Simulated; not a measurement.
# The series with 73 electrons, Ta to Ac¹⁶⁺

Aim: how levels and radii change as the nucleus grows at a fixed number of electrons, each ion in its NIST ground configuration.

Method: Dirac Kohn-Sham, LDA (Slater exchange, Perdew-Wang correlation), spin-unpolarised, spherical densities, point nucleus; open shells fill j = l - 1/2 first. Code: a radial shooting solver on a logarithmic mesh, Libxc functionals.

## 1. The atom as given

```
electrons     : 73
ions          : Ta, W⁺, Re²⁺, Os³⁺, Ir⁴⁺, Pt⁵⁺, Au⁶⁺, Hg⁷⁺, Tl⁸⁺, Pb⁹⁺, Bi¹⁰⁺, Po¹¹⁺, At¹²⁺, Rn¹³⁺, Fr¹⁴⁺, Ra¹⁵⁺, Ac¹⁶⁺
configuration : NIST ground configuration of each
```

In the logs a row gives level, spin channel, occupation and eigenvalue; Etot, Ekin, Encl (electron-nucleus), Eh (Hartree) and Exc are energies, all in hartree; err is the last residual, it the number of iterations.

## 2. Ta, [Xe] 4f14 5d3 6s2

The run's settings:

```text
Z 73
configuration [Xe] 4f14 5d3 6s2
relativity Dirac
functional lda,pw
spin unpolarised
j_filling energy
nucleus point
c 137.035999084
```

What it wrote:

```text
1s1/2   1   2.0000       -2470.35491149
2s1/2   1   2.0000        -424.18195599
2p1/2   1   2.0000        -405.49227067
2p3/2   1   4.0000        -358.86076925
3s1/2   1   2.0000         -97.13535606
3p1/2   1   2.0000         -88.81710158
3p3/2   1   4.0000         -78.78096755
3d3/2   1   4.0000         -64.69725773
3d5/2   1   6.0000         -62.50956459
4s1/2   1   2.0000         -19.76590682
4p1/2   1   2.0000         -16.33867116
4p3/2   1   4.0000         -14.01908775
4d3/2   1   4.0000          -8.37953294
4d5/2   1   6.0000          -7.95342472
4f5/2   1   6.0000          -0.93845206
4f7/2   1   8.0000          -0.86549830
5s1/2   1   2.0000          -2.66904631
5p1/2   1   2.0000          -1.67378738
5p3/2   1   4.0000          -1.34980978
5d3/2   1   3.0000          -0.14462722
5d5/2   1   0.0000          -0.12337431
6s1/2   1   2.0000          -0.20290666
Etot -15616.68691013964
Ekin 17530.414857191754
Encl -38963.21606301037
Eh 6124.141879892291
Exc -308.02758421331794
err 9.07479227848788e-09
it 15
```

5d3/2 is the highest filled level (-3.936 eV).

From the orbitals of this run (lengths in bohr):

```
level  occupation  energy (eV)     <r>  outermost maximum (interpolated)  90 % within  nodes
5s1/2           2      -72.628   1.101                             0.989         1.59      4
5p1/2           2      -45.546   1.221                              1.06         1.79      3
5p3/2           4      -36.730   1.330                              1.15         1.95      3
4f5/2           6      -25.537  0.6342                             0.438         1.06      0
4f7/2           8      -23.551  0.6452                             0.443         1.08      0
6s1/2           2       -5.521   3.298                              2.76         4.91      5
5d3/2           3       -3.936   2.209                              1.56         3.61      2
5d5/2           0       -3.357   2.324                              1.62         3.82      2
```

Radial density 4πr²ρ:

```
r (bohr)  4πr²ρ (e/bohr)
0.000934           6.656
 0.00149           13.46
 0.00234           25.69
 0.00373           46.01
 0.00588           72.76
 0.00935           97.17
  0.0148           102.0
  0.0235           91.48
  0.0373           108.1
  0.0589           132.9
  0.0936           105.0
   0.148           119.8
   0.235           81.09
   0.371           69.12
   0.590           51.01
   0.930           19.21
    1.48           8.051
    2.33           2.347
    3.71          0.8382
    5.86          0.1090
```

## 3. W⁺, [Xe] 4f14 5d4 6s1

The run's settings:

```text
Z 74
configuration [Xe] 4f14 5d4 6s1
relativity Dirac
functional lda,pw
spin unpolarised
j_filling energy
nucleus point
c 137.035999084
```

What it wrote:

```text
1s1/2   1   2.0000       -2548.50993419
2s1/2   1   2.0000        -439.82273964
2p1/2   1   2.0000        -420.70989044
2p3/2   1   4.0000        -371.04696331
3s1/2   1   2.0000        -101.46656280
3p1/2   1   2.0000         -92.94177707
3p3/2   1   4.0000         -82.20576790
3d3/2   1   4.0000         -67.81207228
3d5/2   1   6.0000         -65.47559254
4s1/2   1   2.0000         -21.11031990
4p1/2   1   2.0000         -17.57684504
4p3/2   1   4.0000         -15.07990804
4d3/2   1   4.0000          -9.26800316
4d5/2   1   6.0000          -8.80794369
4f5/2   1   6.0000          -1.52908881
4f7/2   1   8.0000          -1.44674064
5s1/2   1   2.0000          -3.16638932
5p1/2   1   2.0000          -2.11775706
5p3/2   1   4.0000          -1.75441290
5d3/2   1   4.0000          -0.44755115
5d5/2   1   0.0000          -0.41926649
6s1/2   1   1.0000          -0.45373675
Etot -16156.153844634155
Ekin 18202.254917856848
Encl -40350.243682877626
Eh 6307.204882008936
Exc -315.36996162231276
err 5.623027058672005e-09
it 16
```

Highest occupied level: 5d3/2 at -12.178 eV.

## 4. Re²⁺, [Xe] 4f14 5d5

The run's settings:

```text
Z 75
configuration [Xe] 4f14 5d5
relativity Dirac
functional lda,pw
spin unpolarised
j_filling energy
nucleus point
c 137.035999084
```

What it wrote:

```text
1s1/2   1   2.0000       -2628.30858129
2s1/2   1   2.0000        -455.91465300
2p1/2   1   2.0000        -436.37112298
2p3/2   1   4.0000        -383.51506451
3s1/2   1   2.0000        -105.98618583
3p1/2   1   2.0000         -97.25162817
3p3/2   1   4.0000         -85.77612009
3d3/2   1   4.0000         -71.06960868
3d5/2   1   6.0000         -68.57686964
4s1/2   1   2.0000         -22.56440544
4p1/2   1   2.0000         -18.92267738
4p3/2   1   4.0000         -16.23643984
4d3/2   1   4.0000         -10.24974320
4d5/2   1   6.0000          -9.75343362
4f5/2   1   6.0000          -2.20933188
4f7/2   1   8.0000          -2.11688950
5s1/2   1   2.0000          -3.73349985
5p1/2   1   2.0000          -2.62948759
5p3/2   1   4.0000          -2.22251127
5d3/2   1   4.0000          -0.81066298
5d5/2   1   1.0000          -0.77468295
Etot -16707.22464384193
Ekin 18893.52952136745
Encl -41767.08779762214
Eh 6489.086455066497
Exc -322.752822653739
err 1.7223800705936139e-09
it 16
```

The top filled level is 5d5/2, -21.080 eV.

## 5. Os³⁺, [Xe] 4f14 5d5

Changes since step 4:

```diff
@@ -1,2 +1,2 @@
-Z 75
+Z 76
 configuration [Xe] 4f14 5d5
```

What it wrote:

```text
1s1/2   1   2.0000       -2709.88732934
2s1/2   1   2.0000        -472.58205069
2p1/2   1   2.0000        -452.59942867
2p3/2   1   4.0000        -396.38163690
3s1/2   1   2.0000        -110.81087741
3p1/2   1   2.0000        -101.86332413
3p3/2   1   4.0000         -89.60664871
3d3/2   1   4.0000         -74.58529697
3d5/2   1   6.0000         -71.92849061
4s1/2   1   2.0000         -24.24228373
4p1/2   1   2.0000         -20.49032796
4p3/2   1   4.0000         -17.60220719
4d3/2   1   4.0000         -11.43859979
4d5/2   1   6.0000         -10.90365894
4f5/2   1   6.0000          -3.09279656
4f7/2   1   8.0000          -2.98947029
5s1/2   1   2.0000          -4.48020474
5p1/2   1   2.0000          -3.31493954
5p3/2   1   4.0000          -2.85517563
5d3/2   1   4.0000          -1.31468084
5d5/2   1   1.0000          -1.26793585
Etot -17269.919193981674
Ekin 19605.096307308762
Encl -43206.618313171435
Eh 6661.594425127882
Exc -329.9916132468826
err 1.1175710601182818e-08
it 15
```

Highest occupied level: 5d5/2 at -34.502 eV.

## 6. Ir⁴⁺, [Xe] 4f14 5d5

Changes since step 5:

```diff
@@ -1,2 +1,2 @@
-Z 76
+Z 77
 configuration [Xe] 4f14 5d5
```

What it wrote:

```text
1s1/2   1   2.0000       -2793.17624031
2s1/2   1   2.0000        -489.73071858
2p1/2   1   2.0000        -469.30080458
2p3/2   1   4.0000        -409.54460309
3s1/2   1   2.0000        -115.84058482
3p1/2   1   2.0000        -106.67673380
3p3/2   1   4.0000         -93.59521204
3d3/2   1   4.0000         -78.25664294
3d5/2   1   6.0000         -75.42771115
4s1/2   1   2.0000         -26.04166801
4p1/2   1   2.0000         -22.17748103
4p3/2   1   4.0000         -19.07408556
4d3/2   1   4.0000         -12.73138249
4d5/2   1   6.0000         -12.15527634
4f5/2   1   6.0000          -4.07658136
4f7/2   1   8.0000          -3.96156924
5s1/2   1   2.0000          -5.30538615
5p1/2   1   2.0000          -4.07656206
5p3/2   1   4.0000          -3.55809945
5d3/2   1   4.0000          -1.88884831
5d5/2   1   1.0000          -1.83040486
Etot -17844.27096013567
Ekin 20337.22951885724
Encl -44676.299300934574
Eh 6832.020872112527
Exc -337.222050170863
err 1.4104546988582766e-08
it 14
```

Highest occupied level: 5d5/2 at -49.808 eV.

## 7. Pt⁵⁺, [Xe] 4f14 5d5

Changes since step 6:

```diff
@@ -1,2 +1,2 @@
-Z 77
+Z 78
 configuration [Xe] 4f14 5d5
```

What it wrote:

```text
1s1/2   1   2.0000       -2878.19540368
2s1/2   1   2.0000        -507.36022466
2p1/2   1   2.0000        -486.47456577
2p3/2   1   4.0000        -422.99517238
3s1/2   1   2.0000        -121.06814306
3p1/2   1   2.0000        -111.68462701
3p3/2   1   4.0000         -97.73244647
3d3/2   1   4.0000         -82.07433470
3d5/2   1   6.0000         -79.06493452
4s1/2   1   2.0000         -27.95333810
4p1/2   1   2.0000         -23.97492352
4p3/2   1   4.0000         -20.64213721
4d3/2   1   4.0000         -14.11827928
4d5/2   1   6.0000         -13.49836817
4f5/2   1   6.0000          -5.15103117
4f7/2   1   8.0000          -5.02349262
5s1/2   1   2.0000          -6.20024297
5p1/2   1   2.0000          -4.90600989
5p3/2   1   4.0000          -4.32294069
5d3/2   1   4.0000          -2.52542522
5d5/2   1   1.0000          -2.45429821
Etot -18430.37722314952
Ekin 21090.528619372373
Encl -46177.49201210473
Eh 7001.042391846173
Exc -344.45622226333677
err 8.857868733737584e-09
it 14
```

Highest occupied level: 5d5/2 at -66.785 eV.

## 8. Au⁶⁺, [Xe] 4f14 5d5

Changes since step 7:

```diff
@@ -1,2 +1,2 @@
-Z 78
+Z 79
 configuration [Xe] 4f14 5d5
```

What it wrote:

```text
1s1/2   1   2.0000       -2964.96961789
2s1/2   1   2.0000        -525.47403956
2p1/2   1   2.0000        -504.12390151
2p3/2   1   4.0000        -436.72805221
3s1/2   1   2.0000        -126.49007024
3p1/2   1   2.0000        -116.88344720
3p3/2   1   4.0000        -102.01256520
3d3/2   1   4.0000         -86.03262727
3d5/2   1   6.0000         -82.83412659
4s1/2   1   2.0000         -29.97178649
4p1/2   1   2.0000         -25.87715186
4p3/2   1   4.0000         -22.30011030
4d3/2   1   4.0000         -15.59315712
4d5/2   1   6.0000         -14.92669629
4f5/2   1   6.0000          -6.31011374
4f7/2   1   8.0000          -6.16916927
5s1/2   1   2.0000          -7.15966923
5p1/2   1   2.0000          -5.79848957
5p3/2   1   4.0000          -5.14480639
5d3/2   1   4.0000          -3.21966582
5d5/2   1   1.0000          -3.13481747
Etot -19028.347491082524
Ekin 21865.638401895507
Encl -47711.36601870519
Eh 7169.082708987073
Exc -351.70258325991824
err 6.426766148867251e-09
it 14
```

Highest occupied level: 5d5/2 at -85.303 eV.

## 9. Hg⁷⁺, [Xe] 4f14 5d5

Changes since step 8:

```diff
@@ -1,2 +1,2 @@
-Z 79
+Z 80
 configuration [Xe] 4f14 5d5
```

What it wrote:

```text
1s1/2   1   2.0000       -3053.52683676
2s1/2   1   2.0000        -544.07791204
2p1/2   1   2.0000        -522.25425348
2p3/2   1   4.0000        -450.73980165
3s1/2   1   2.0000        -132.10490417
3p1/2   1   2.0000        -122.27164911
3p3/2   1   4.0000        -106.43168863
3d3/2   1   4.0000         -90.12767558
3d5/2   1   6.0000         -86.73114833
4s1/2   1   2.0000         -32.09352199
4p1/2   1   2.0000         -27.88067457
4p3/2   1   4.0000         -24.04373610
4d3/2   1   4.0000         -17.15185636
4d5/2   1   6.0000         -16.43599508
4f5/2   1   6.0000          -7.54972097
4f7/2   1   8.0000          -7.39445167
5s1/2   1   2.0000          -8.18048122
5p1/2   1   2.0000          -6.75102968
5p3/2   1   4.0000          -6.02055301
5d3/2   1   4.0000          -3.96841906
5d5/2   1   1.0000          -3.86875958
Etot -19638.301297276983
Ekin 22663.24904359335
Encl -49279.01519614592
Eh 7336.432393340043
Exc -358.9675380644579
err 8.758177637910291e-09
it 14
```

Highest occupied level: 5d5/2 at -105.27 eV.

## 10. Tl⁸⁺, [Xe] 4f14 5d5

Changes since step 9:

```diff
@@ -1,2 +1,2 @@
-Z 80
+Z 81
 configuration [Xe] 4f14 5d5
```

What it wrote:

```text
1s1/2   1   2.0000       -3143.89749432
2s1/2   1   2.0000        -563.17912662
2p1/2   1   2.0000        -540.87257435
2p3/2   1   4.0000        -465.02806398
3s1/2   1   2.0000        -137.91242892
3p1/2   1   2.0000        -127.84892563
3p3/2   1   4.0000        -110.98706399
3d3/2   1   4.0000         -94.35675551
3d5/2   1   6.0000         -90.75297651
4s1/2   1   2.0000         -34.31627331
4p1/2   1   2.0000         -29.98321526
4p3/2   1   4.0000         -25.86992797
4d3/2   1   4.0000         -18.79138887
4d5/2   1   6.0000         -18.02316872
4f5/2   1   6.0000          -8.86687616
4f7/2   1   8.0000          -8.69632309
5s1/2   1   2.0000          -9.26059980
5p1/2   1   2.0000          -7.76169495
5p3/2   1   4.0000          -6.94802041
5d3/2   1   4.0000          -4.76946488
5d5/2   1   1.0000          -4.65385276
Etot -20260.36714294695
Ekin 23484.097672259173
Encl -50881.513102836834
Eh 7503.304549322214
Exc -366.25626169150564
err 9.741931848633394e-09
it 14
```

Highest occupied level: 5d5/2 at -126.64 eV.

(Continued in part 2 of 2.)

Cost: 17 timed runs behind this needed 0.22 to 0.26 s of wall time each (median 0.23 s), on one thread (processor not recorded).
